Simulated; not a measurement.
# Ge2W: from the listed structure to its properties

The task, for Ge2W: find the equilibrium cell, compute bands, density of states and charges and compare with the cell as listed.

The COD entry's cell or inner coordinates are ideal or old and differ from later refinements, so a difference from it is no clean test against experiment.

Method: DFT r2SCAN, scalar-relativistic, plane waves, PAW.

## 1. The system as given

Symmetry: I4/mmm, No. 139, tetragonal system. Conventional cell: a = 3.320 Å, b = 3.320 Å, c = 8.192 Å, α = 90.00°, β = 90.00°, γ = 90.00°. Ge (site symmetry 4mm) is surrounded by 5 Ge at 2.72 to 2.73 Å and 5 W at 2.72 to 2.73 Å. W (site symmetry 4/mmm) has 10 Ge at 2.72 to 2.73 Å in its first shell of neighbours.

Coordinates:

```cif
data_structure
_symmetry_space_group_name_H-M 'I4/mmm'
_symmetry_Int_Tables_number 139
_cell_length_a 3.3200
_cell_length_b 3.3200
_cell_length_c 8.1920
_cell_angle_alpha 90.000
_cell_angle_beta 90.000
_cell_angle_gamma 90.000
_cell_volume 90.30
loop_
_atom_site_label
_atom_site_type_symbol
_atom_site_symmetry_multiplicity
_atom_site_Wyckoff_symbol
_atom_site_fract_x
_atom_site_fract_y
_atom_site_fract_z
_atom_site_occupancy
Ge1 Ge 4 e 0.00000 0.00000 0.33330 1
W1 W 2 a 0.00000 0.00000 0.00000 1
```

The structure comes from the Crystallography Open Database.

## 2. A first look at the start

Contents of input.yaml:

```yaml
crystal:
  lattice:
    - [-1.66, 1.66, 4.096]
    - [1.66, -1.66, 4.096]
    - [1.66, 1.66, -4.096]
  atoms:
    - { symbol: Ge, position: [0.3333, 0.3333, 0.0] }
    - { symbol: Ge, position: [0.6667, 0.6667, 0.0] }
    - { symbol: W, position: [0.0, 0.0, 0.0] }
basis:
  ecutwfc: 500
kpoints:
  mp_grid: { grid: [8, 8, 8] }
hamiltonian:
  xc: r2scan
scf:
  occupations: { method: gaussian, width: 0.1 }
output:
  forces: true
  stress: true
  eigenvalues: true
```

Launch:

```bash
> dft run input.yaml --threads 1 --pin off --max-ram 2560MiB --backend cpu --events-out ev --progress --plain --runs-dir out
```

The log of the run (excerpt; [...] marks lines left out):

```text
[...]
SCF converged after 7 iterations
Free energy (F): -19002.705315 eV
[...]
E sigma→0 (E₀):  -19002.703124 eV
Entropy (-TS):   -0.004383 eV (-1.461 meV/atom)
Fermi energy:    17.768603 eV
[...]
--- Forces (eV/Å), atoms counted from 1 ---
  atom   1  Ge     0.00000000     0.00000000     0.73252238
  atom   2  Ge    -0.00000000    -0.00000000    -0.73252238
  atom   3  W     -0.00000000     0.00000000     0.00000000
[...]
--- Stress (GPa, compression-positive) ---
        0.115138      -0.000000      -0.000000
       -0.000000       0.115138       0.000000
        0.000000      -0.000000      -2.201576
  P = ⅓ Tr σ = -0.6571 GPa (-6.571 kbar)
--- Band table (eV; the first three rows and the last of 59) ---
  k-point 0: bands = ["-58.1643", "-21.8254", "-21.7611", "-21.7611", "-7.8494", "-7.8387", "-7.7833", "-7.7833", "-7.7826", "-7.7572", "-7.7278", "-7.7278", "-7.7277", "-7.6786", "2.8829", "11.1384", "12.6859", "14.9221", "14.9383", "14.9383", "18.5002", "19.9836", "21.3911", "21.3911", [...]
[...]
```

It took 10 s on 1 thread of Arm Neoverse V1, shared host; peak memory 0.45 GiB.

The probe gives pressure -0.7 GPa, largest force 0.73 eV/Å, gap on this mesh none (metal). With stress or forces this large, a rough relaxation on a coarse mesh goes ahead of the careful one.

## 3. Rough relaxation on the coarse mesh

Edit input.yaml of step 2 so:

```diff
@@ -21 +21,6 @@
   eigenvalues: true
+relax:
+  adjacent_minimum: "off"
+  f_tol: 0.05
+  max_steps: 80
+  cell: { stress_tol: 0.5 }
```

Launch:

```bash
> dft run input.yaml --threads 1 --pin off --max-ram 2560MiB --backend cpu --events-out ev --progress --plain --runs-dir out
```

The log of the run:

```text
Warning: RAYON_NUM_THREADS=1 ignored (pool sized by the plan → 1); use --threads N
basis.fft_grid_basis auto: the FFT boxes are laid along the combinations [[1, 0, 1], [0, 1, 1], [0, 0, 1]] of the cell's own vectors, 3.320, 3.320 and 4.721 Å long. The dense box has 25×25×36 points. Along the cell's own vectors, as sized, it would have 36×36×36, 2.07 times as many. Of the 16 symmetry operations that the crystal satisfies within crystal.symmetry.tolerance (time reversal apart; of a slab, those that keep its plane) the dense box along the cell's own vectors carries 16, and the one as laid loses 12 of those. basis.fft_grid_basis: typed keeps the cell's own vectors: state it where this run's energies or levels are differenced outside the engine with another run's, or held beside a run that keeps those vectors.
Engine: dft, aarch64-unknown-linux-gnu
Pseudopotentials: kind: paw
Pseudopotential: Ge, paw, valence charge 14, recommended cutoff 500 eV (meta_gga), Ge.paw
Pseudopotential: W, paw, valence charge 14, recommended cutoff 500 eV (meta_gga), W.paw
Functional definition: r2SCAN
  parameter k0 = 0.174
  parameter k1 = 0.065
  parameter a1 = 4.9479
  exchange = r2scan_x(k0 = k0, k1 = k1, a1 = a1)
  correlation = r2scan_c
Crystal: 3 atoms, lattice volume = 45.148 Å³
Basis set: ecut = 500 eV, 1139 PW (Γ), FFT grids on a1+a3, a2+a3, a3, exchange–correlation on 100×100×144 points (64 copies of the dense FFT grid, shifted against one another)
Bands: 26, of which v1, the nominal top of the filled ones, is band 21 counted from 1 (20 counted from 0)
Symmetry: 16 space group operations
Space group: I4/mmm (ITA 139), of the structure as read, at distance tolerance 3.6e-5 Å
k-points: 59 of 512
Non-local potential: Ge, projectors of the file, l = 0: 2, l = 1: 2, l = 2: 3, l = 3: 1
Non-local potential: W, projectors of the file, l = 0: 3, l = 1: 2, l = 2: 2, l = 3: 1
PAW form: soft (Blöchl's): semilocal exchange-correlation on the pseudo side does not see the compensation charge
PAW frozen core: Ge, regenerated for the run's functional (the file was generated under x = pbe(κ = 0.804, μ = 0.2195149727645171), c = pbe(β = 0.06672455060314922))
PAW frozen core: W, regenerated for the run's functional (the file was generated under x = pbe(κ = 0.804, μ = 0.2195149727645171), c = pbe(β = 0.06672455060314922))
PAW one-centre angular grid: Ge, 590 points (default); XC on 160 Gauss nodes
PAW one-centre angular grid: W, 590 points (default); XC on 160 Gauss nodes
Initial density: superposition of atomic densities (neutral atoms: chi_scale 0, normalization atom), corrected by the library's trained network
Initial wavefunctions: pseudopotential atomic-orbital guess
Functional: x = r2scan, c = r2scan; τ floored in thin density (d = 2e-4 eV/Å³)
SCF iter   1: F=—  HF=-19002.651200 eV  |F-HF|=—  |Δ(HF+E_count)|=         —  Δρ=9.29e-3  dr2=2.09e-2  dr2_τ=4.84e-2  ethr=1.77e-3  ⟨swp⟩=5.4  Hψ=6899  notcnv=0
preconditioner: auto → Kerker (q_TF=auto, 2.696 Å⁻¹)  [metal: Δε(μ)=0.059 eV  Ē_g=20.766 eV  σ=0.100 eV  W_gap=0.31  n_scr=14 (ndim 8)  ℏωp=32.2 eV  f_vac=0.000  D(μ)=0.89/eV (n_scr^D=2)]
SCF iter   2: F=—  HF=-19002.704051 eV  |F-HF|=—  |Δ(HF+E_count)|=   5.29e-2  Δρ=4.02e-3  dr2=3.41e-3  dr2_τ=1.97e-4  ethr=4.98e-5  ⟨swp⟩=2.0  Hψ=3256  notcnv=0  defer=48
SCF iter   3: F=—  HF=-19002.704930 eV  |F-HF|=—  |Δ(HF+E_count)|=   8.79e-4  Δρ=1.77e-3  dr2=4.88e-4  dr2_τ=2.78e-5  ethr=8.12e-6  ⟨swp⟩=2.0  Hψ=1749  notcnv=0  defer=48
SCF iter   4: F=—  HF=-19002.705252 eV  |F-HF|=—  |Δ(HF+E_count)|=   3.22e-4  Δρ=4.53e-4  dr2=5.18e-5  dr2_τ=9.44e-6  ethr=1.16e-6  ⟨swp⟩=3.0  Hψ=2698  notcnv=0  defer=48
SCF iter   5: F=—  HF=-19002.705310 eV  |F-HF|=—  |Δ(HF+E_count)|=   5.86e-5  Δρ=1.14e-4  dr2=4.51e-6  dr2_τ=1.38e-7  ethr=1.23e-7  ⟨swp⟩=2.0  Hψ=2600  notcnv=0  defer=48
SCF iter   6: F=—  HF=-19002.705315 eV  |F-HF|=—  |Δ(HF+E_count)|=   4.52e-6  Δρ=2.40e-5  dr2=4.82e-7  dr2_τ=1.48e-8  ethr=1.07e-8  ⟨swp⟩=2.0  Hψ=2600  notcnv=0  defer=48
SCF iter   7: F=-19002.705315 eV  HF=-19002.705315 eV  |F-HF|=4.27e-9  |Δ(HF+E_count)|=   8.63e-9  Δρ=6.24e-6  dr2=1.94e-8  dr2_τ=2.17e-9  ethr=2.38e-10  ⟨swp⟩=8.5  Hψ=6070  notcnv=0
SCF 1 converged in 7 iterations: F = -19002.705315 eV  dr2 = 1.94e-8
relax step   1: F+E_penalty+E_count = -19002.70531499 eV  Δ(F+E_penalty+E_count) = +0.000e0 eV  max|allowed force component| = 7.325e-1 eV/Å  Δτ_max = 0.0000 Å  P = -0.657 GPa  Ω = 45.148 Å³  (7 SCF iters, dr2 threshold 1.00e-7 eV, accepted)
Crystal: 3 atoms, lattice volume = 44.941 Å³
Basis set: ecut = 500 eV, 1123 PW (Γ), FFT grids on a1+a3, a2+a3, a3, exchange–correlation on 100×100×144 points (64 copies of the dense FFT grid, shifted against one another)
Initial density: handed on by an earlier stage of this run
Initial wavefunctions: those handed on with the density
iter 1 solved again at ethr=2.87e-5 eV; its pass at ethr=3.10e-3 eV (dr2=1.21e-2 eV) is discarded
SCF iter   1: F=—  HF=-19002.695514 eV  |F-HF|=—  |Δ(HF+E_count)|=         —  Δρ=7.52e-3  dr2=1.19e-2  dr2_τ=2.86e-2  ethr=2.87e-5  ⟨swp⟩=1.0  Hψ=7539  notcnv=0
preconditioner: auto → Kerker (q_TF=auto, 2.698 Å⁻¹)  [metal: Δε(μ)=0.039 eV  Ē_g=20.737 eV  σ=0.100 eV  W_gap=0.22  n_scr=14 (ndim 8)  ℏωp=32.3 eV  f_vac=0.000  D(μ)=0.41/eV (n_scr^D=0)]
SCF iter   2: F=—  HF=-19002.723411 eV  |F-HF|=—  |Δ(HF+E_count)|=   2.79e-2  Δρ=4.09e-3  dr2=2.11e-3  dr2_τ=1.27e-4  ethr=2.82e-5  ⟨swp⟩=2.0  Hψ=2018  notcnv=0
SCF iter   3: F=—  HF=-19002.723902 eV  |F-HF|=—  |Δ(HF+E_count)|=   4.91e-4  Δρ=8.90e-4  dr2=2.43e-4  dr2_τ=3.09e-5  ethr=5.02e-6  ⟨swp⟩=2.0  Hψ=2336  notcnv=0
SCF iter   4: F=—  HF=-19002.723988 eV  |F-HF|=—  |Δ(HF+E_count)|=   8.54e-5  Δρ=2.62e-4  dr2=3.06e-5  dr2_τ=6.43e-7  ethr=5.79e-7  ⟨swp⟩=2.1  Hψ=2477  notcnv=0
SCF iter   5: F=—  HF=-19002.723991 eV  |F-HF|=—  |Δ(HF+E_count)|=   3.37e-6  Δρ=1.07e-4  dr2=6.75e-6  dr2_τ=1.73e-7  ethr=7.27e-8  ⟨swp⟩=2.0  Hψ=2462  notcnv=0
SCF iter   6: F=—  HF=-19002.723988 eV  |F-HF|=—  |Δ(HF+E_count)|=   2.99e-6  Δρ=3.16e-5  dr2=9.19e-7  dr2_τ=3.60e-8  ethr=1.61e-8  ⟨swp⟩=2.0  Hψ=2530  notcnv=0
SCF iter   7: F=-19002.723988 eV  HF=-19002.723988 eV  |F-HF|=6.73e-9  |Δ(HF+E_count)|=   1.40e-7  Δρ=1.31e-5  dr2=9.18e-8  dr2_τ=3.58e-9  ethr=7.14e-10  ⟨swp⟩=5.9  Hψ=5957  notcnv=0
SCF 2 converged in 7 iterations: F = -19002.723988 eV  dr2 = 9.18e-8
relax step   2: F+E_penalty+E_count = -19002.72398816 eV  Δ(F+E_penalty+E_count) = -1.867e-2 eV  max|allowed force component| = 4.130e-1 eV/Å  Δτ_max = 0.0541 Å  P = +1.575 GPa  Ω = 44.941 Å³  energy of the carried Pulay correction = +1.081e-4 eV  (7 SCF iters, dr2 threshold 3.00e-7 eV, accepted)
Crystal: 3 atoms, lattice volume = 45.250 Å³
Basis set: ecut = 500 eV, 1147 PW (Γ), FFT grids on a1+a3, a2+a3, a3, exchange–correlation on 100×100×144 points (64 copies of the dense FFT grid, shifted against one another)
iter 1 solved again at ethr=5.69e-6 eV; its pass at ethr=3.10e-3 eV (dr2=2.39e-3 eV) is discarded
SCF iter   1: F=—  HF=-19002.729039 eV  |F-HF|=—  |Δ(HF+E_count)|=         —  Δρ=2.96e-3  dr2=2.24e-3  dr2_τ=6.16e-3  ethr=5.69e-6  ⟨swp⟩=1.4  Hψ=7384  notcnv=0
preconditioner: auto → Kerker (q_TF=auto, 2.695 Å⁻¹)  [metal: Δε(μ)=0.069 eV  Ē_g=20.696 eV  σ=0.100 eV  W_gap=0.37  n_scr=14 (ndim 8)  ℏωp=32.2 eV  f_vac=0.000  D(μ)=0.45/eV (n_scr^D=0)]
SCF iter   2: F=—  HF=-19002.734441 eV  |F-HF|=—  |Δ(HF+E_count)|=   5.40e-3  Δρ=1.49e-3  dr2=3.90e-4  dr2_τ=2.76e-5  ethr=5.34e-6  ⟨swp⟩=2.0  Hψ=2609  notcnv=0
SCF iter   3: F=—  HF=-19002.734479 eV  |F-HF|=—  |Δ(HF+E_count)|=   3.83e-5  Δρ=4.21e-4  dr2=5.80e-5  dr2_τ=4.39e-6  ethr=9.29e-7  ⟨swp⟩=2.7  Hψ=2507  notcnv=0
SCF iter   4: F=—  HF=-19002.734485 eV  |F-HF|=—  |Δ(HF+E_count)|=   6.24e-6  Δρ=1.11e-4  dr2=4.49e-6  dr2_τ=1.10e-7  ethr=1.38e-7  ⟨swp⟩=2.3  Hψ=2218  notcnv=0
SCF iter   5: F=—  HF=-19002.734486 eV  |F-HF|=—  |Δ(HF+E_count)|=   5.72e-7  Δρ=4.07e-5  dr2=7.47e-7  dr2_τ=4.77e-8  ethr=1.07e-8  ⟨swp⟩=2.0  Hψ=2534  notcnv=0
SCF iter   6: F=-19002.734485 eV  HF=-19002.734485 eV  |F-HF|=1.42e-8  |Δ(HF+E_count)|=   3.87e-7  Δρ=1.47e-5  dr2=1.06e-7  dr2_τ=4.80e-9  ethr=7.14e-10  ⟨swp⟩=5.4  Hψ=6363  notcnv=0
SCF 3 converged in 6 iterations: F = -19002.734485 eV  dr2 = 1.06e-7
relax step   3: F+E_penalty+E_count = -19002.73448536 eV  Δ(F+E_penalty+E_count) = -1.050e-2 eV  max|allowed force component| = 2.058e-2 eV/Å  Δτ_max = 0.0161 Å  P = -0.395 GPa  Ω = 45.250 Å³  energy of the carried Pulay correction = -5.312e-5 eV  (6 SCF iters, dr2 threshold 3.00e-7 eV, accepted)
Crystal: 3 atoms, lattice volume = 45.177 Å³
iter 1 solved again at ethr=2.03e-7 eV; its pass at ethr=3.10e-3 eV (dr2=8.54e-5 eV) is discarded
SCF iter   1: F=—  HF=-19002.734800 eV  |F-HF|=—  |Δ(HF+E_count)|=         —  Δρ=4.90e-4  dr2=1.16e-4  dr2_τ=2.93e-4  ethr=2.03e-7  ⟨swp⟩=2.8  Hψ=7272  notcnv=0
preconditioner: auto → Kerker (q_TF=auto, 2.695 Å⁻¹)  [metal: Δε(μ)=0.057 eV  Ē_g=20.701 eV  σ=0.100 eV  W_gap=0.31  n_scr=14 (ndim 8)  ℏωp=32.2 eV  f_vac=0.000  D(μ)=0.44/eV (n_scr^D=0)]
SCF iter   2: F=—  HF=-19002.734988 eV  |F-HF|=—  |Δ(HF+E_count)|=   1.88e-4  Δρ=2.32e-4  dr2=3.28e-5  dr2_τ=1.19e-6  ethr=2.03e-7  ⟨swp⟩=2.0  Hψ=2703  notcnv=0
SCF iter   3: F=—  HF=-19002.734982 eV  |F-HF|=—  |Δ(HF+E_count)|=   5.50e-6  Δρ=9.01e-5  dr2=5.49e-6  dr2_τ=5.95e-7  ethr=7.82e-8  ⟨swp⟩=2.1  Hψ=1842  notcnv=0
SCF iter   4: F=—  HF=-19002.734981 eV  |F-HF|=—  |Δ(HF+E_count)|=   1.03e-6  Δρ=2.76e-5  dr2=3.72e-7  dr2_τ=2.09e-8  ethr=1.31e-8  ⟨swp⟩=2.1  Hψ=1940  notcnv=0
SCF iter   5: F=-19002.734981 eV  HF=-19002.734981 eV  |F-HF|=4.09e-8  |Δ(HF+E_count)|=   4.49e-9  Δρ=1.05e-5  dr2=3.93e-8  dr2_τ=1.35e-9  ethr=7.14e-10  ⟨swp⟩=4.9  Hψ=5596  notcnv=0
SCF 4 converged in 5 iterations: F = -19002.734981 eV  dr2 = 3.93e-8
relax step   4: F+E_penalty+E_count = -19002.73498129 eV  Δ(F+E_penalty+E_count) = -4.959e-4 eV  max|allowed force component| = 9.821e-3 eV/Å  Δτ_max = 0.0005 Å  P = -0.054 GPa  Ω = 45.177 Å³  energy of the carried Pulay correction = -1.513e-5 eV  (5 SCF iters, dr2 threshold 3.00e-7 eV, accepted)
Initial wavefunctions: pseudopotential atomic-orbital guess (no wavefunctions were taken with the density)
iter 1 solved again at ethr=1.49e-8 eV; its pass at ethr=3.10e-3 eV (dr2=6.26e-6 eV) is discarded
SCF iter   1: F=—  HF=-19002.734998 eV  |F-HF|=—  |Δ(HF+E_count)|=         —  Δρ=1.92e-5  dr2=4.32e-8  dr2_τ=1.77e-8  ethr=1.49e-8  ⟨swp⟩=3.6  Hψ=10620  notcnv=0
preconditioner: auto → Kerker (q_TF=auto, 2.695 Å⁻¹)  [metal: Δε(μ)=0.059 eV  Ē_g=20.702 eV  σ=0.100 eV  W_gap=0.32  n_scr=14 (ndim 8)  ℏωp=32.2 eV  f_vac=0.000  D(μ)=0.44/eV (n_scr^D=0)]
SCF iter   2: F=—  HF=-19002.734999 eV  |F-HF|=—  |Δ(HF+E_count)|=   6.20e-7  Δρ=9.93e-6  dr2=1.17e-8  dr2_τ=5.39e-9  ethr=1.03e-10  ⟨swp⟩=2.0  Hψ=2560  notcnv=0
SCF iter   3: F=—  HF=-19002.734999 eV  |F-HF|=—  |Δ(HF+E_count)|=   1.41e-7  Δρ=4.89e-6  dr2=4.76e-9  dr2_τ=9.26e-10  ethr=2.78e-11  ⟨swp⟩=1.4  Hψ=1561  notcnv=0
SCF iter   4: F=-19002.734999 eV  HF=-19002.734999 eV  |F-HF|=1.99e-9  |Δ(HF+E_count)|=   2.89e-8  Δρ=1.03e-6  dr2=1.80e-10  dr2_τ=5.92e-11  ethr=7.14e-12  ⟨swp⟩=5.1  Hψ=5306  notcnv=0
SCF 5 converged in 4 iterations: F = -19002.734999 eV  dr2 = 1.80e-10
relax step   5: F+E_penalty+E_count = -19002.73499928 eV  Δ(F+E_penalty+E_count) = -1.798e-5 eV  max|allowed force component| = 9.737e-3 eV/Å  Δτ_max = 0.0000 Å  P = -0.053 GPa  Ω = 45.177 Å³  stress off target by 8.37e-2 GPa  SCF on the basis re-selected at this cell (its energy is not comparable with the rows above)  (4 SCF iters)
basis re-selected at this cell: Δ(F+E_penalty+E_count) = -1.798e-5 eV, ΔP = +0.001 GPa vs the last step (what re-selecting the basis moved, of the pressure what is left beyond the Pulay correction that the steps carried, after the strain that the cell walked since its last selection, with what the two solves' SCF thresholds leave and, on support functions, any second-order correction that the steps lacked; it is no measure of the basis error at this ecutwfc). This SCF's stress stands 8.37e-2 GPa from its target on what of the cell is left free (relax.cell.stress_tol is 5.00e-1 GPa) and its largest allowed force component is 9.74e-3 eV/Å (relax.f_tol is 5.00e-2 eV/Å): within both
SCF converged after 4 iterations
Free energy (F): -19002.734999 eV
Harris-Foulkes:  -19002.734999 eV  (|F-HF|=1.99e-9)
Internal energy: -19002.732805 eV  (E = F + TS)
E sigma→0 (E₀):  -19002.733902 eV
Entropy (-TS):   -0.002195 eV (-0.732 meV/atom)
Fermi energy:    17.727772 eV
--- Per-component energies (eV) ---
  E_band       = -228.789756
  E_kinetic    = 678.163861
  E_local      = -4468.901187  (includes V_loc(G=0)·N_el)
  E_nonlocal   = 843.735202
  E_hartree    = 1941.800041
  E_xc         = -389.525483
  E_vxc        = -399.582720  (∫ρ·V_xc dr)
  E_paw        = -12663.232094  (= ΣΔE_a)
  E_vpaw       = -787.233037  (= ΣTr[D̂ρ^β])
  E_aug_tail   = -0.000015  (compensation charges beyond the density's cutoff)
  E_vtau       = 21.428204  (kinetic-family band-sum trace: ∫τ·v_τ [+ j·A + Jᵃ·Aᵃ] dr)
  E_ewald      = -4942.013649
  E_core_change = -2.759480  (= ΣΔE_core)
  E_smearing   = -0.002195  (= −TS)
  E_closure    = -0.000000  (closes the sum)
  Σ components = -19002.734999   (vs F -19002.734999, Δ=0.00e0)
--- Forces (eV/Å), atoms counted from 1 ---
  atom   1  Ge     0.00000000     0.00000000     0.00973747
  atom   2  Ge    -0.00000000     0.00000000    -0.00973747
  atom   3  W     -0.00000000     0.00000000     0.00000000
  max |Σ_I F_I| component: 4.16e-17 eV/Å
--- Stress (GPa, compression-positive) ---
       -0.083672       0.000000       0.000000
        0.000000      -0.083672       0.000000
       -0.000000       0.000000       0.006882
  P = ⅓ Tr σ = -0.0535 GPa (-0.535 kbar)
--- Band table (eV; the first three rows and the last of 59) ---
  k-point 0: bands = ["-58.1822", "-21.8212", "-21.7998", "-21.7998", "-7.8384", "-7.8294", "-7.8122", "-7.7835", "-7.7835", "-7.7534", "-7.7445", "-7.7445", "-7.7389", "-7.6926", "2.9153", "11.0142", "12.6749", "14.8222", "14.9965", "14.9965", "18.3605", "20.2053", "21.0434", "21.0434", "22.0465", "22.9936"]
  k-point 1: bands = ["-58.1807", "-21.8221", "-21.8199", "-21.8165", "-7.8473", "-7.8194", "-7.8150", "-7.7923", "-7.7814", "-7.7549", "-7.7498", "-7.7428", "-7.7256", "-7.6872", "3.4071", "11.4402", "11.9673", "14.1190", "14.8758", "15.9073", "16.5219", "19.3802", "21.0024", "21.2929", "21.9058", "22.3942"]
  k-point 2: bands = ["-58.1771", "-21.8727", "-21.8683", "-21.8058", "-7.8759", "-7.8139", "-7.8075", "-7.8007", "-7.7632", "-7.7605", "-7.7576", "-7.7292", "-7.7164", "-7.6729", "4.7757", "11.2639", "11.8944", "12.5933", "14.6513", "15.1389", "15.8042", "20.0963", "21.3385", "21.4273", "21.6729", "22.0938"]
  k-point 58: bands = ["-58.1822", "-21.8307", "-21.8000", "-21.8000", "-7.9014", "-7.8417", "-7.8335", "-7.8335", "-7.8282", "-7.7275", "-7.7025", "-7.6970", "-7.6970", "-7.6758", "5.0901", "5.9781", "14.5608", "15.7796", "16.8596", "16.8596", "17.2171", "17.2171", "18.4090", "20.8311", "22.0821", "25.7357"]
--- Relaxed structure (4 steps of the walk, 4 accepted, 1 SCFs on fresh bases) ---
  F+E_penalty+E_count = -19002.73499928 eV   max|allowed force component| = 9.737e-3 eV/Å   (the final SCF, on the basis selected at the relaxed cell)
  cell:  # Å, volume = 45.1768 Å³
    - [-1.6626710673152965, 1.6626710673152965, 4.085473538804719]
    - [1.6626710673152965, -1.6626710673152965, 4.085473538804719]
    - [1.6626710673152965, 1.6626710673152965, -4.085473538804719]
  atoms:
    - { symbol: Ge, position: [0.3378746136606465, 0.3378746136606465, -2.182199774515804e-34] }
    - { symbol: Ge, position: [0.6621253863393534, 0.6621253863393534, -1.7616935536653357e-34] }
    - { symbol: W, position: [5.602770015692507e-19, 5.602770015692509e-19, 2.6270646439581787e-34] }
```

Wall time 49 s (1 thread of Arm Neoverse V1, shared host); peak memory 0.48 GiB.

Step by step:

| step | energy from step 1 (eV/cell) | largest force component (eV/Å) | pressure (GPa) | volume (Å³) |
| --- | --- | --- | --- | --- |
| 1 | 0.0000 | 0.7325 | -0.66 | 45.15 |
| 2 | -0.0187 | 0.4130 | 1.58 | 44.94 |
| 3 | -0.0292 | 0.0206 | -0.39 | 45.25 |
| 4 | -0.0297 | 0.0098 | -0.05 | 45.18 |
| 5 | -0.0297 | 0.0097 | -0.05 | 45.18 |

Step 1 is the start. Step 5 repeats the geometry before it on a plane-wave basis chosen anew for that cell, so its energy need not be comparable with the rows above.

Lengths and angles in the start's conventional setting:

|  | before | after | change |
| --- | --- | --- | --- |
| a (Å) | 3.320 | 3.325 | +0.2 % |
| b (Å) | 3.320 | 3.325 | +0.2 % |
| c (Å) | 8.192 | 8.171 | -0.3 % |
| volume (Å³/atom) | 15.05 | 15.06 | +0.1 % |
| shortest distance (Å) | 2.715 | 2.649 | -2.4 % |
| space group (0.01 Å) | I4/mmm | I4/mmm | same |

Forces and stress were held to the start's 16 operations: a distortion of lower symmetry was not tested.

(Part 1 of 3 ends here.)
